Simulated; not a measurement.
**ErC4: a trial structure relaxed**

Aim: relax a trial structure of ErC4 and see where it ends.

Computed with an electronic-structure code (DFT PBE, scalar-relativistic, plane waves, PAW; 4f electrons in the core of a trivalent norm-conserving potential, unless a step's input says otherwise).

### Step 1. The starting structure

It takes space group I4/mmm (No. 139, tetragonal). The conventional cell has a = 3.929 Å, b = 3.929 Å, c = 9.468 Å, α = 90.00°, β = 90.00°, γ = 90.00°. Er (site symmetry 4/mmm) is surrounded by 16 C at 2.99 to 3.08 Å. C (site symmetry 4mm) is surrounded by 5 C at 2.22 to 2.33 Å and 4 Er at 2.99 Å. C (site symmetry -4m2) is surrounded by 8 C at 2.33 to 2.78 Å and 4 Er at 3.08 Å.

Structure file:

```cif
data_structure
_symmetry_space_group_name_H-M 'P 1'
_symmetry_Int_Tables_number 1
_cell_length_a 5.4893
_cell_length_b 5.4893
_cell_length_c 5.4893
_cell_angle_alpha 138.056
_cell_angle_beta 138.056
_cell_angle_gamma 60.817
_cell_volume 73.09
loop_
_atom_site_label
_atom_site_type_symbol
_atom_site_fract_x
_atom_site_fract_y
_atom_site_fract_z
_atom_site_occupancy
Er1 Er 0.00000 0.00000 0.00000 1
C1 C 0.61705 0.61705 0.00000 1
C2 C 0.75000 0.25000 0.50000 1
C3 C 0.25000 0.75000 0.50000 1
C4 C 0.38295 0.38295 0.00000 1
```

The cell is invented: species swapped into a database cell of EuGa4 (I4/mmm, No. 139), with Er on the Eu sites and C on the Ga sites. Lengths come from tabulated atomic sizes and are only a guess.

### Step 2. Probe: one point on a coarse mesh

Input file input.yaml:

```yaml
crystal:
  lattice:
    - [-1.96467693, 1.96467693, 4.7341815]
    - [1.96467693, -1.96467693, 4.7341815]
    - [1.96467693, 1.96467693, -4.7341815]
  atoms:
    - { symbol: Er, position: [0.0, 0.0, 0.0] }
    - { symbol: C, position: [0.61704516, 0.61704516, 0.0] }
    - { symbol: C, position: [0.75, 0.25, 0.5] }
    - { symbol: C, position: [0.25, 0.75, 0.5] }
    - { symbol: C, position: [0.38295484, 0.38295484, 0.0] }
basis:
  ecutwfc: 770
kpoints:
  mp_grid: { grid: [6, 6, 6] }
hamiltonian:
  xc: pbe
  pseudopotentials:
    kind: paw
    paw: { Er: "pseudopotentials/pbe/nc/lanthanide_3plus/Er.nc.paw" }
scf:
  occupations: { method: gaussian, width: 0.1 }
  lower_state_search: "off"
output:
  forces: true
  stress: true
  eigenvalues: true
```

Launch:

```
$ dft run input.yaml --threads 1 --pin off --max-ram 2560MiB --backend cpu --events-out ev --progress --plain --runs-dir out
```

The program printed, cut to the lines that bear on the results:

```text
Warning: RAYON_NUM_THREADS=1 ignored (pool sized by the plan → 1); use --threads N
Er: read from a norm-conserving record beside PAW files; such a site has no one-centre terms, and under a hybrid no exact exchange with its core (scaled_semilocal), whatever hamiltonian.pseudopotentials.frozen_core_exchange says
[...]
Pseudopotentials: kind: paw
Pseudopotential: Er, nc, valence charge 11, recommended cutoff 761.918815 eV (normal), <dir>
Pseudopotential: C, paw, valence charge 4, recommended cutoff 420 eV (normal), C.paw
Functional definition: PBE
[...]
Crystal: 5 atoms, lattice volume = 73.095 Å³
Basis set: ecut = 770 eV, 3573 PW (Γ), exchange–correlation on 100×100×100 points (8 copies of the dense FFT grid, shifted against one another)
Bands: 19, of which v1, the nominal top of the filled ones, is band 14 counted from 1 (13 counted from 0)
Symmetry: 16 space group operations
Space group: I4/mmm (ITA 139), of the structure as read, at distance tolerance 4.2e-5 Å
k-points: 30 of 216
[...]
SCF iter   1: F=—  HF=-2217.914460 eV  |F-HF|=—  |Δ(HF+E_count)|=         —  Δρ=3.97e-2  dr2=1.91e0  ethr=3.10e-3  ⟨swp⟩=4.7  Hψ=2275  notcnv=0
[...]
SCF iter   8: F=-2217.594211 eV  HF=-2217.594211 eV  |F-HF|=3.18e-9  |Δ(HF+E_count)|=   1.16e-8  Δρ=2.90e-6  dr2=1.12e-8  ethr=3.70e-10  ⟨swp⟩=8.5  Hψ=2548  notcnv=0
[...]
SCF converged after 8 iterations
Free energy (F): -2217.594211 eV
[...]
E sigma→0 (E₀):  -2217.586044 eV
Entropy (-TS):   -0.016333 eV (-3.267 meV/atom)
Fermi energy:    7.640152 eV
[...]
--- Forces (eV/Å), atoms counted from 1 ---
  atom   1  Er     0.00000000     0.00000000     0.00000000
  atom   2  C      0.00000000     0.00000000     0.38193131
  atom   3  C      0.00000000    -0.00000000     0.00000000
  atom   4  C      0.00000000     0.00000000     0.00000000
  atom   5  C     -0.00000000     0.00000000    -0.38193131
[...]
--- Stress (GPa, compression-positive) ---
      -25.878104       0.000000       0.000000
        0.000000     -25.878104       0.000000
        0.000000       0.000000     -33.045675
  P = ⅓ Tr σ = -28.2673 GPa (-282.673 kbar)
--- Band table (eV; the first three rows and the last of 30) ---
  k-point 0: bands = ["-44.5769", "-18.2316", "-18.1994", "-18.1994", "-5.6359", "-0.9329", "-0.3989", "0.1281", "3.7312", "3.7312", "5.9228", "6.0071", "6.0071", "7.1129", "7.4522", "9.9521", "9.9521", "10.2614", "10.7297"]
[...]
```

It took 12 s on 1 thread of Intel Xeon at 2.50GHz (Skylake/Cascade Lake), shared host; peak memory 0.44 GiB.

Read-out: pressure -28.3 GPa, largest force 0.38 eV/Å, gap on this mesh none (metal). A cheap, loose relaxation comes first.

### Step 3. Rough relaxation on the coarse mesh

Edit input.yaml of step 2 so:

```diff
@@ -27 +27,6 @@
   eigenvalues: true
+relax:
+  adjacent_minimum: "off"
+  f_tol: 0.04
+  max_steps: 70
+  cell: { stress_tol: 0.4 }
```

Launch:

```
$ dft run input.yaml --threads 1 --pin off --max-ram 2560MiB --backend cpu --events-out ev --progress --plain --runs-dir out
```

The program printed:

```text
Warning: RAYON_NUM_THREADS=1 ignored (pool sized by the plan → 1); use --threads N
Er: read from a norm-conserving record beside PAW files; such a site has no one-centre terms, and under a hybrid no exact exchange with its core (scaled_semilocal), whatever hamiltonian.pseudopotentials.frozen_core_exchange says
Engine: dft, x86_64-unknown-linux-gnu
[... 4 set-up lines as earlier in the session ...]
  parameter kappa = 0.804
  parameter beta = 0.06672455060314922
  exchange = pbe_x(kappa = kappa, mu = beta*pi^2/3)
  correlation = pbe_c(beta = beta)
Crystal: 5 atoms, lattice volume = 73.095 Å³
Basis set: ecut = 770 eV, 3573 PW (Γ), exchange–correlation on 100×100×100 points (8 copies of the dense FFT grid, shifted against one another)
Bands: 19, of which v1, the nominal top of the filled ones, is band 14 counted from 1 (13 counted from 0)
[... 2 set-up lines as earlier in the session ...]
k-points: 30 of 216
Non-local potential: Er, projectors of the file, l = 0: 2, l = 1: 2, l = 2: 2, l = 3: 1
Non-local potential: C, projectors of the file, l = 0: 2, l = 1: 2, l = 2: 1
PAW form: soft (Blöchl's): semilocal exchange-correlation on the pseudo side does not see the compensation charge
PAW one-centre angular grid: C, 110 points (default); XC on 64 Gauss nodes
Initial density: superposition of atomic densities (chi_scale 0.1, normalization cell, long waves kept (reshape's long-wave potential 0.01 eV rms))
Initial wavefunctions: pseudopotential atomic-orbital guess
Functional: x = pbe(κ = 0.804, μ = 0.2195149727645171), c = pbe(β = 0.06672455060314922)
SCF iter   1: F=—  HF=-2217.914460 eV  |F-HF|=—  |Δ(HF+E_count)|=         —  Δρ=3.97e-2  dr2=1.91e0  ethr=3.10e-3  ⟨swp⟩=4.7  Hψ=2275  notcnv=0
preconditioner: auto → Kerker (q_TF=auto, 2.311 Å⁻¹)  [metal: Δε(μ)=0.072 eV  Ē_g=7.083 eV  σ=0.100 eV  W_gap=0.39  n_scr=14 (ndim 8)  ℏωp=18.9 eV  f_vac=0.000  D(μ)=2.94/eV (n_scr^D=32)]
SCF iter   2: F=—  HF=-2217.647885 eV  |F-HF|=—  |Δ(HF+E_count)|=   2.67e-1  Δρ=1.88e-2  dr2=3.94e-1  ethr=3.10e-3  ⟨swp⟩=2.0  Hψ=934  notcnv=0  defer=17
SCF iter   3: F=—  HF=-2217.594252 eV  |F-HF|=—  |Δ(HF+E_count)|=   5.36e-2  Δρ=4.22e-3  dr2=1.62e-2  ethr=1.46e-3  ⟨swp⟩=2.0  Hψ=844  notcnv=0  defer=18
SCF iter   4: F=—  HF=-2217.594358 eV  |F-HF|=—  |Δ(HF+E_count)|=   1.05e-4  Δρ=1.20e-3  dr2=1.86e-3  ethr=5.98e-5  ⟨swp⟩=2.7  Hψ=946  notcnv=0  defer=18
SCF iter   5: F=—  HF=-2217.594243 eV  |F-HF|=—  |Δ(HF+E_count)|=   1.15e-4  Δρ=2.25e-4  dr2=3.69e-5  ethr=6.89e-6  ⟨swp⟩=2.2  Hψ=698  notcnv=0  defer=18
SCF iter   6: F=—  HF=-2217.594210 eV  |F-HF|=—  |Δ(HF+E_count)|=   3.24e-5  Δρ=7.88e-5  dr2=5.55e-6  ethr=1.37e-7  ⟨swp⟩=2.1  Hψ=976  notcnv=0  defer=18
SCF iter   7: F=—  HF=-2217.594211 eV  |F-HF|=—  |Δ(HF+E_count)|=   5.58e-7  Δρ=1.48e-5  dr2=4.45e-7  ethr=2.05e-8  ⟨swp⟩=2.2  Hψ=750  notcnv=0  defer=18
SCF iter   8: F=-2217.594211 eV  HF=-2217.594211 eV  |F-HF|=3.18e-9  |Δ(HF+E_count)|=   1.16e-8  Δρ=2.90e-6  dr2=1.12e-8  ethr=3.70e-10  ⟨swp⟩=8.5  Hψ=2539  notcnv=0
SCF 1 converged in 8 iterations: F = -2217.594211 eV  dr2 = 1.12e-8
relax step   1: F+E_penalty+E_count = -2217.59421079 eV  Δ(F+E_penalty+E_count) = +0.000e0 eV  max|allowed force component| = 3.819e-1 eV/Å  Δτ_max = 0.0000 Å  P = -28.267 GPa  Ω = 73.095 Å³  (8 SCF iters, dr2 threshold 1.00e-7 eV, accepted)
Crystal: 5 atoms, lattice volume = 64.414 Å³
Basis set: ecut = 770 eV, 3093 PW (Γ), exchange–correlation on 100×100×100 points (8 copies of the dense FFT grid, shifted against one another)
Initial density: handed on by an earlier stage of this run
Initial wavefunctions: those handed on with the density
iter 1 solved again at ethr=1.41e-4 eV; its pass at ethr=3.10e-3 eV (dr2=3.80e-2 eV) is discarded
SCF iter   1: F=—  HF=-2219.134163 eV  |F-HF|=—  |Δ(HF+E_count)|=         —  Δρ=5.35e-3  dr2=3.75e-2  ethr=1.41e-4  ⟨swp⟩=1.0  Hψ=4024  notcnv=0
preconditioner: auto → Kerker (q_TF=auto, 2.360 Å⁻¹)  [metal: Δε(μ)=0.066 eV  Ē_g=7.638 eV  σ=0.100 eV  W_gap=0.34  n_scr=14 (ndim 8)  ℏωp=20.2 eV  f_vac=0.000  D(μ)=2.51/eV (n_scr^D=14)]
SCF iter   2: F=—  HF=-2219.127827 eV  |F-HF|=—  |Δ(HF+E_count)|=   6.34e-3  Δρ=3.14e-3  dr2=1.18e-2  ethr=1.39e-4  ⟨swp⟩=1.1  Hψ=576  notcnv=0
SCF iter   3: F=—  HF=-2219.124939 eV  |F-HF|=—  |Δ(HF+E_count)|=   2.89e-3  Δρ=6.18e-4  dr2=2.14e-4  ethr=4.37e-5  ⟨swp⟩=2.5  Hψ=832  notcnv=0
SCF iter   4: F=—  HF=-2219.124932 eV  |F-HF|=—  |Δ(HF+E_count)|=   7.01e-6  Δρ=1.01e-4  dr2=3.88e-6  ethr=7.92e-7  ⟨swp⟩=2.4  Hψ=977  notcnv=0
iter 5 did not close the SCF: its close was put off for the readings that it lacked (scf_convergence_deferred on its scf_iter line)
SCF iter   5: F=-2219.124934 eV  HF=-2219.124934 eV  |F-HF|=8.64e-8  |Δ(HF+E_count)|=   2.03e-6  Δρ=1.73e-5  dr2=1.57e-7  ethr=1.44e-8  ⟨swp⟩=2.2  Hψ=964  notcnv=0
SCF iter   6: F=-2219.124934 eV  HF=-2219.124934 eV  |F-HF|=5.97e-9  |Δ(HF+E_count)|=   1.04e-7  Δρ=4.46e-6  dr2=9.96e-9  ethr=5.83e-10  ⟨swp⟩=3.6  Hψ=2422  notcnv=0
the search or the solves at the SCF's close seem to have found levels that the self-consistency loop had missed (the run counts 2). By its estimate they hold under 1e-12 electrons; where the run keeps them, the occupations were computed again with them
SCF 2 converged in 6 iterations: F = -2219.124934 eV  dr2 = 9.96e-9
relax step   2: F+E_penalty+E_count = -2219.12493375 eV  Δ(F+E_penalty+E_count) = -1.531e0 eV  max|allowed force component| = 8.451e-1 eV/Å  Δτ_max = 0.0152 Å  P = -25.986 GPa  Ω = 64.414 Å³  energy of the carried Pulay correction = +1.275e-4 eV  (6 SCF iters, dr2 threshold 5.00e-7 eV, accepted)
Crystal: 5 atoms, lattice volume = 57.385 Å³
Basis set: ecut = 770 eV, 2807 PW (Γ), exchange–correlation on 100×100×100 points (8 copies of the dense FFT grid, shifted against one another)
iter 1 solved again at ethr=1.35e-4 eV; its pass at ethr=3.10e-3 eV (dr2=3.65e-2 eV) is discarded
SCF iter   1: F=—  HF=-2220.427383 eV  |F-HF|=—  |Δ(HF+E_count)|=         —  Δρ=8.66e-3  dr2=3.64e-2  ethr=1.35e-4  ⟨swp⟩=1.0  Hψ=4120  notcnv=0
preconditioner: auto → Kerker (q_TF=auto, 2.406 Å⁻¹)  [metal: Δε(μ)=0.037 eV  Ē_g=8.337 eV  σ=0.100 eV  W_gap=0.20  n_scr=10 (ndim 8)  ℏωp=21.4 eV  f_vac=0.000  D(μ)=3.17/eV (n_scr^D=32)]
SCF iter   2: F=—  HF=-2220.423871 eV  |F-HF|=—  |Δ(HF+E_count)|=   3.51e-3  Δρ=4.75e-3  dr2=1.10e-2  ethr=1.35e-4  ⟨swp⟩=1.0  Hψ=570  notcnv=0
SCF iter   3: F=—  HF=-2220.422464 eV  |F-HF|=—  |Δ(HF+E_count)|=   1.41e-3  Δρ=6.42e-4  dr2=2.52e-4  ethr=4.07e-5  ⟨swp⟩=2.3  Hψ=846  notcnv=0
SCF iter   4: F=—  HF=-2220.422472 eV  |F-HF|=—  |Δ(HF+E_count)|=   8.17e-6  Δρ=1.35e-4  dr2=1.05e-5  ethr=9.32e-7  ⟨swp⟩=2.2  Hψ=959  notcnv=0
SCF iter   5: F=—  HF=-2220.422472 eV  |F-HF|=—  |Δ(HF+E_count)|=   1.96e-8  Δρ=2.89e-5  dr2=7.33e-7  ethr=3.87e-8  ⟨swp⟩=2.6  Hψ=906  notcnv=0
SCF iter   6: F=-2220.422472 eV  HF=-2220.422472 eV  |F-HF|=1.15e-8  |Δ(HF+E_count)|=   2.20e-8  Δρ=8.76e-6  dr2=4.68e-8  ethr=1.85e-9  ⟨swp⟩=5.5  Hψ=2572  notcnv=0
SCF 3 converged in 6 iterations: F = -2220.422472 eV  dr2 = 4.68e-8
relax step   3: F+E_penalty+E_count = -2220.42247186 eV  Δ(F+E_penalty+E_count) = -1.298e0 eV  max|allowed force component| = 2.357e0 eV/Å  Δτ_max = 0.0597 Å  P = -22.456 GPa  Ω = 57.385 Å³  energy of the carried Pulay correction = +2.433e-4 eV  (6 SCF iters, dr2 threshold 5.00e-7 eV, accepted)
[... from here on, the SCF cycles and remarks between the steps are left out ...]
relax step   4: F+E_penalty+E_count = -2222.31654832 eV  Δ(F+E_penalty+E_count) = -1.894e0 eV  max|allowed force component| = 4.538e0 eV/Å  Δτ_max = 0.1493 Å  P = -20.114 GPa  Ω = 50.976 Å³  energy of the carried Pulay correction = +3.603e-4 eV  (6 SCF iters, dr2 threshold 5.00e-7 eV, accepted)
relax step   5: F+E_penalty+E_count = -2224.20803490 eV  Δ(F+E_penalty+E_count) = -1.891e0 eV  max|allowed force component| = 3.653e0 eV/Å  Δτ_max = 0.1902 Å  P = -10.785 GPa  Ω = 45.494 Å³  energy of the carried Pulay correction = +4.704e-4 eV  (6 SCF iters, dr2 threshold 5.00e-7 eV, accepted)
relax step   6: F+E_penalty+E_count = -2225.27565173 eV  Δ(F+E_penalty+E_count) = -1.068e0 eV  max|allowed force component| = 1.560e0 eV/Å  Δτ_max = 0.1948 Å  P = +3.734 GPa  Ω = 42.557 Å³  energy of the carried Pulay correction = +5.336e-4 eV  (6 SCF iters, dr2 threshold 5.00e-7 eV, accepted)
relax step   7: F+E_penalty+E_count = -2225.48713584 eV  Δ(F+E_penalty+E_count) = -2.115e-1 eV  max|allowed force component| = 2.369e-1 eV/Å  Δτ_max = 0.1986 Å  P = -5.400 GPa  Ω = 45.958 Å³  energy of the carried Pulay correction = +4.607e-4 eV  (7 SCF iters, dr2 threshold 5.00e-7 eV, accepted)
relax step   8: F+E_penalty+E_count = -2225.49501056 eV  Δ(F+E_penalty+E_count) = -7.875e-3 eV  max|allowed force component| = 3.114e-1 eV/Å  Δτ_max = 0.0508 Å  P = -2.192 GPa  Ω = 44.916 Å³  energy of the carried Pulay correction = +4.826e-4 eV  (6 SCF iters, dr2 threshold 5.00e-7 eV, accepted)
relax step   9: F+E_penalty+E_count = -2225.50576852 eV  Δ(F+E_penalty+E_count) = -1.076e-2 eV  max|allowed force component| = 3.683e-1 eV/Å  Δτ_max = 0.0367 Å  P = +3.977 GPa  Ω = 43.910 Å³  energy of the carried Pulay correction = +5.041e-4 eV  (6 SCF iters, dr2 threshold 5.00e-7 eV, accepted)
relax step  10: F+E_penalty+E_count = -2225.52052648 eV  Δ(F+E_penalty+E_count) = -1.476e-2 eV  max|allowed force component| = 7.179e-2 eV/Å  Δτ_max = 0.0301 Å  P = -0.638 GPa  Ω = 44.505 Å³  energy of the carried Pulay correction = +4.914e-4 eV  (6 SCF iters, dr2 threshold 5.00e-7 eV, accepted)
relax step  11: F+E_penalty+E_count = -2225.52128590 eV  Δ(F+E_penalty+E_count) = -7.594e-4 eV  max|allowed force component| = 3.580e-3 eV/Å  Δτ_max = 0.0057 Å  P = +0.002 GPa  Ω = 44.435 Å³  energy of the carried Pulay correction = +4.929e-4 eV  (6 SCF iters, dr2 threshold 5.00e-7 eV, accepted)
Basis set: ecut = 770 eV, 2155 PW (Γ), exchange–correlation on 90×90×90 points (8 copies of the dense FFT grid, shifted against one another)
Initial wavefunctions: pseudopotential atomic-orbital guess (no wavefunctions were taken with the density)
iter 1 solved again at ethr=5.72e-8 eV; its pass at ethr=3.10e-3 eV (dr2=1.54e-5 eV) is discarded
SCF iter   1: F=—  HF=-2225.520657 eV  |F-HF|=—  |Δ(HF+E_count)|=         —  Δρ=1.24e-4  dr2=2.82e-7  ethr=5.72e-8  ⟨swp⟩=3.1  Hψ=4391  notcnv=0
preconditioner: auto → none  [insulator: Δε(μ)=0.172 eV  Ē_g=15.254 eV  σ=0.100 eV  W_gap=0.77  n_scr=10 (ndim 8)  ℏωp=27.9 eV  f_vac=0.000  D(μ)=0.28/eV (n_scr^D=0)  ε∞_Penn≈4.3]
SCF iter   2: F=—  HF=-2225.520703 eV  |F-HF|=—  |Δ(HF+E_count)|=   4.57e-5  Δρ=6.21e-5  dr2=7.08e-8  ethr=1.04e-9  ⟨swp⟩=2.8  Hψ=948  notcnv=0
iter 3 did not close the SCF: its close was put off for the readings that it lacked (scf_convergence_deferred on its scf_iter line)
SCF iter   3: F=-2225.520704 eV  HF=-2225.520704 eV  |F-HF|=6.66e-10  |Δ(HF+E_count)|=   1.30e-6  Δρ=1.17e-6  dr2=8.79e-10  ethr=2.62e-10  ⟨swp⟩=2.3  Hψ=900  notcnv=0
iter 4 did not close the SCF: its close was put off for the readings that it lacked (scf_convergence_deferred on its scf_iter line)
SCF iter   4: F=-2225.520704 eV  HF=-2225.520704 eV  |F-HF|=2.86e-11  |Δ(HF+E_count)|=  2.18e-10  Δρ=3.99e-7  dr2=1.20e-11  ethr=3.26e-12  ⟨swp⟩=2.0  Hψ=962  notcnv=0
iter 5 did not close the SCF: its close was put off for the readings that it lacked (scf_convergence_deferred on its scf_iter line)
SCF iter   5: F=-2225.520704 eV  HF=-2225.520704 eV  |F-HF|=4.55e-13  |Δ(HF+E_count)|=  3.18e-11  Δρ=1.00e-7  dr2=2.11e-12  ethr=1.00e-12  ⟨swp⟩=1.0  Hψ=570  notcnv=0
iter 6 did not close the SCF: its close was put off for the readings that it lacked (scf_convergence_deferred on its scf_iter line)
SCF iter   6: F=-2225.520704 eV  HF=-2225.520704 eV  |F-HF|=4.55e-13  |Δ(HF+E_count)|=  9.09e-13  Δρ=3.41e-8  dr2=2.25e-13  ethr=1.00e-12  ⟨swp⟩=1.0  Hψ=570  notcnv=0
SCF iter   7: F=-2225.520704 eV  HF=-2225.520704 eV  |F-HF|=0.00e0  |Δ(HF+E_count)|=    0.00e0  Δρ=1.02e-8  dr2=2.43e-14  ethr=1.00e-12  ⟨swp⟩=1.5  Hψ=1280  notcnv=0
SCF 12 converged in 7 iterations: F = -2225.520704 eV  dr2 = 2.43e-14
relax step  12: F+E_penalty+E_count = -2225.52070434 eV  Δ(F+E_penalty+E_count) = +5.816e-4 eV  max|allowed force component| = 3.627e-3 eV/Å  Δτ_max = 0.0000 Å  P = +0.002 GPa  Ω = 44.435 Å³  stress off target by 3.73e-2 GPa  SCF on the basis re-selected at this cell (its energy is not comparable with the rows above)  (7 SCF iters)
basis re-selected at this cell: Δ(F+E_penalty+E_count) = +5.816e-4 eV, ΔP = -0.000 GPa vs the last step (what re-selecting the basis moved, of the pressure what is left beyond the Pulay correction that the steps carried, after the strain that the cell walked since its last selection, with what the two solves' SCF thresholds leave and, on support functions, any second-order correction that the steps lacked; it is no measure of the basis error at this ecutwfc). The dense FFT grid was sized anew with the basis: this SCF ran on 45×45×45 points, the steps before it on 50×50×50, so part of this shift can come from that change (see relax.cell in the input reference). This SCF's stress stands 3.73e-2 GPa from its target on what of the cell is left free (relax.cell.stress_tol is 4.00e-1 GPa) and its largest allowed force component is 3.63e-3 eV/Å (relax.f_tol is 4.00e-2 eV/Å): within both
SCF converged after 7 iterations
Free energy (F): -2225.520704 eV
Harris-Foulkes:  -2225.520704 eV  (|F-HF|=0.00e0)
Internal energy: -2225.519317 eV  (E = F + TS)
E sigma→0 (E₀):  -2225.520011 eV
Entropy (-TS):   -0.001387 eV (-0.277 meV/atom)
Fermi energy:    14.667880 eV
--- Per-component energies (eV) ---
  E_band       = -0.157720
  E_kinetic    = 657.859489
  E_local      = -657.027004  (includes V_loc(G=0)·N_el)
  E_nonlocal   = 101.635061
  E_hartree    = 184.614512
  E_xc         = -507.954837
  E_vxc        = -449.086859  (∫ρ·V_xc dr)
  E_paw        = -393.842235  (= ΣΔE_a)
  E_vpaw       = -22.767432  (= ΣTr[D̂ρ^β])
  E_aug_tail   = 0.000002  (compensation charges beyond the density's cutoff)
  E_ewald      = -1610.804304
  E_smearing   = -0.001387  (= −TS)
  E_closure    = -0.000000  (closes the sum)
  Σ components = -2225.520704   (vs F -2225.520704, Δ=0.00e0)
--- Forces (eV/Å), atoms counted from 1 ---
  atom   1  Er     0.00000000     0.00000000    -0.00000000
  atom   2  C     -0.00000000    -0.00000000     0.00362724
  atom   3  C     -0.00000000     0.00000000     0.00000000
  atom   4  C     -0.00000000     0.00000000     0.00000000
  atom   5  C      0.00000000     0.00000000    -0.00362724
  max |Σ_I F_I| component: 1.34e-17 eV/Å
--- Stress (GPa, compression-positive) ---
       -0.015506       0.000000       0.000000
        0.000000      -0.015506       0.000000
        0.000000       0.000000       0.037266
  P = ⅓ Tr σ = 0.0021 GPa (0.021 kbar)
--- Band table (eV; the first three rows and the last of 30) ---
  k-point 0: bands = ["-36.3281", "-10.3939", "-10.0227", "-10.0227", "-4.6561", "4.7689", "4.7689", "5.0546", "6.9294", "9.4370", "10.5408", "11.4015", "11.4590", "11.4590", "17.6296", "19.6415", "19.7234", "19.9446", "20.4626"]
  k-point 1: bands = ["-36.3128", "-10.3668", "-10.1974", "-10.1506", "-3.9801", "2.7645", "2.7850", "7.1221", "8.6491", "9.9098", "10.0233", "10.6182", "11.6677", "13.1224", "17.3587", "18.1390", "18.9714", "19.0984", "20.1657"]
  k-point 2: bands = ["-36.2825", "-10.4668", "-10.3977", "-10.3217", "-2.1354", "1.0889", "1.5048", "4.4101", "8.4234", "9.9296", "10.3992", "14.3493", "14.5933", "15.3206", "15.4036", "17.8836", "19.1283", "19.4856", "19.6054"]
  k-point 29: bands = ["-36.3259", "-10.8040", "-10.0451", "-10.0451", "-3.3622", "3.6106", "5.1368", "5.1368", "6.4254", "8.2349", "11.5698", "11.5698", "13.7722", "14.2400", "15.6951", "16.0343", "16.9071", "16.9071", "19.1378"]
--- Relaxed structure (11 steps of the walk, 11 accepted, 1 SCFs on fresh bases) ---
  F+E_penalty+E_count = -2225.52070434 eV   max|allowed force component| = 3.627e-3 eV/Å   (the final SCF, on the basis selected at the relaxed cell)
  cell:  # Å, volume = 44.4347 Å³
    - [-1.6659592294935028, 1.6659592294935026, 4.002516187288356]
    - [1.6659592294935028, -1.6659592294935026, 4.002516187288356]
    - [1.6659592294935028, 1.6659592294935026, -4.002516187288356]
  atoms:
    - { symbol: Er, position: [-2.931401723363257e-19, -2.9314017233632557e-19, 3.3360092144985957e-34] }
    - { symbol: C, position: [0.6982914165293089, 0.6982914165293089, 3.411349060487716e-34] }
    - { symbol: C, position: [0.75, 0.24999999999999997, 0.49999999999999994] }
    - { symbol: C, position: [0.24999999999999997, 0.75, 0.49999999999999994] }
    - { symbol: C, position: [0.301708583470691, 0.301708583470691, 2.2247091945976087e-34] }
```

Wall time 2.5 min (1 thread of Intel Xeon at 2.50GHz (Skylake/Cascade Lake), shared host); peak memory 0.47 GiB.

The steps of the relaxation:

```csv
step,energy from step 1 (eV/cell),largest force component (eV/Å),pressure (GPa),volume (Å³)
1,0.0000,0.3819,-28.27,73.09
2,-1.5307,0.8451,-25.99,64.41
3,-2.8283,2.3571,-22.46,57.39
4,-4.7223,4.5378,-20.11,50.98
5,-6.6138,3.6532,-10.79,45.49
6,-7.6814,1.5605,3.73,42.56
7,-7.8929,0.2369,-5.40,45.96
8,-7.9008,0.3114,-2.19,44.92
9,-7.9116,0.3683,3.98,43.91
10,-7.9263,0.0718,-0.64,44.50
11,-7.9271,0.0036,0.00,44.43
12,-7.9265,0.0036,0.00,44.43
```

Step 1 is the start. Step 12 repeats the geometry before it on a plane-wave basis chosen anew for that cell, so its energy need not be comparable with the rows above.

Lengths and angles in the start's conventional setting:

|  | before | after | change |
| --- | --- | --- | --- |
| a (Å) | 3.929 | 3.332 | -15.2 % |
| b (Å) | 3.929 | 3.332 | -15.2 % |
| c (Å) | 9.468 | 8.005 | -15.5 % |
| volume (Å³/atom) | 14.62 | 8.89 | -39.2 % |
| shortest distance (Å) | 2.216 | 1.717 | -22.6 % |
| space group (0.01 Å) | I4/mmm | I4/mmm | same |

The run keeps the 16 symmetry operations of the start, so it could not have lowered the symmetry.

[end of part 1 of 2]
